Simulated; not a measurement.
# CHGeP+ (quartet): trial inputs and their diagnosis

2 inputs are run for CHGeP+ (quartet) as typed; the log has to tell whether the result can be used and what must change.

The runs use an electronic-structure code, Gaussian basis; the settings change from run to run.

## 1. What is computed

The geometry is a PBE0/def2-TZVP stationary point (not a proven minimum) of the parent state, kept for this charge and spin. No spin-orbit coupling is included. The filled d shell of Ge counts as core when cores are frozen.

4 atoms, charge 1, spin multiplicity 4.

Atoms are counted from 1 here; the program's logs count them from 0.

Bond lengths: C1–P2 1.655 Å, P2–Ge3 2.229 Å, Ge3–H4 1.554 Å. Angles: C1–P2–Ge3 111.8°, P2–Ge3–H4 113.9°.

## 2. Input 1

Contents of in.yaml:

```yaml
crystal:
  periodic: [false, false, false]
  atoms:
    - {symbol: C, position_ang: [0.000000, -0.784213, 2.275657]}
    - {symbol: P, position_ang: [0.000000, 0.518760, 1.254642]}
    - {symbol: Ge, position_ang: [0.000000, -0.106539, -0.885057]}
    - {symbol: H, position_ang: [0.000000, 1.081369, -1.887679]}
basis:
  gaussian: {orbitals: cc-pVDZ}
total_charge: 1
magnetization: {spin_polarized: false, initial_magnetization: 3}
correlation: {method: mp2, frozen_orbitals: {C: 20}}
scf: {omitted_lower_state_checks: [cluster_reference]}
```

Run with:

```
$ dft run in.yaml --threads 1 --pin off --events-out ev --progress --plain --max-ram 2393MiB
```

The log of the run:

```text
Functional definition: HF
  name "HF"
  cite "Fock, Z. Phys. 61, 126 (1930) doi:10.1007/BF01340294"
  parent pbe
  exchange = exact_x
  correlation = 0
these checks for a lower state are left out or cut short: cluster_reference
Error: "frozen_orbitals" has no count for P
```

It took 0.03 s on 1 thread of Arm Neoverse V2, shared host.

**Diagnosis.** The run was refused. The frozen-orbital counts are incomplete or too large. To mend it, leave frozen_orbitals out, or give each element a count that its core has.

## 3. Input 2

Contents of in.yaml:

```yaml
crystal:
  periodic: [false, false, false]
  atoms:
    - {symbol: C, position_ang: [0.000000, -0.784213, 2.275657]}
    - {symbol: P, position_ang: [0.000000, 0.518760, 1.254642]}
    - {symbol: Ge, position_ang: [0.000000, -0.106539, -0.885057]}
    - {symbol: H, position_ang: [0.000000, 1.081369, -1.887679]}
basis:
  gaussian: {orbitals: STO-3G}
total_charge: 1
magnetization: {spin_polarized: false, initial_magnetization: 3}
correlation: {method: sc_nevpt2, electrons: valence, active_space: {window: {electrons: 3, orbitals: 1}}}
accuracy: high
```

Launched as before.

The log of the run:

```text
Functional definition: HF
  name "HF"
  cite "Fock, Z. Phys. 61, 126 (1930) doi:10.1007/BF01340294"
  parent pbe
  exchange = exact_x
  correlation = 0
513 factors; integrals over basis functions are off by at most 4.8e-9 eV
mean field evaluation 1: about -66018.1871 eV, gradient 1.0e1 eV
mean field evaluation 2: about -66018.2225 eV, gradient 1.0e1 eV
mean field evaluation 4: about -66019.7175 eV, gradient 3.8e0 eV
mean field evaluation 8: about -66020.2481 eV, gradient 6.7e-1 eV
mean field evaluation 16: about -66020.2622 eV, gradient 7.1e-8 eV
mean field evaluation 32: about -66019.8802 eV, gradient 9.6e-2 eV
mean field evaluation 64: about -66019.4756 eV, gradient 8.7e-4 eV
mean field evaluation 96: about -66019.8702 eV, gradient 1.0e-4 eV
mean field evaluation 128: about -66017.2444 eV, gradient 5.7e0 eV
mean field evaluation 160: about -66021.0827 eV, gradient 1.3e0 eV
mean field evaluation 192: about -66020.2622 eV, gradient 1.5e-6 eV
mean field -66021.13317106 eV, -2426.2318933050 hartree, gradient 2.0e-8 eV, S^2 3.750000; 14 other end points of the search recorded, 0 dependent functions left out
reference -66021.13317106 eV, -2426.2318933050 hartree; 28, 25 occupied and 5, 8 virtual orbitals, 513 factors
Error: 3 electrons in 1 orbitals form no window around the highest filled level of the reference
```

It took 2.5 s on 1 thread of Arm Neoverse V2, shared host.

What is wrong: The run stopped with an error. The active window can't be built from these electrons and orbitals. Cure: choose counts that fit the spin, the electrons and the basis.

## 4. How the runs ended

| input | level | ended | cause | time |
| --- | --- | --- | --- | --- |
| 1 | MP2 on ROHF/cc-pVDZ | refused | the frozen-orbital counts are incomplete or too large | 0.03 s |
| 2 | NEVPT2(3,1)/STO-3G | stopped by an error | the active window can't be built from these electrons and orbitals | 2.5 s |

1 refused, 1 stopped by an error.
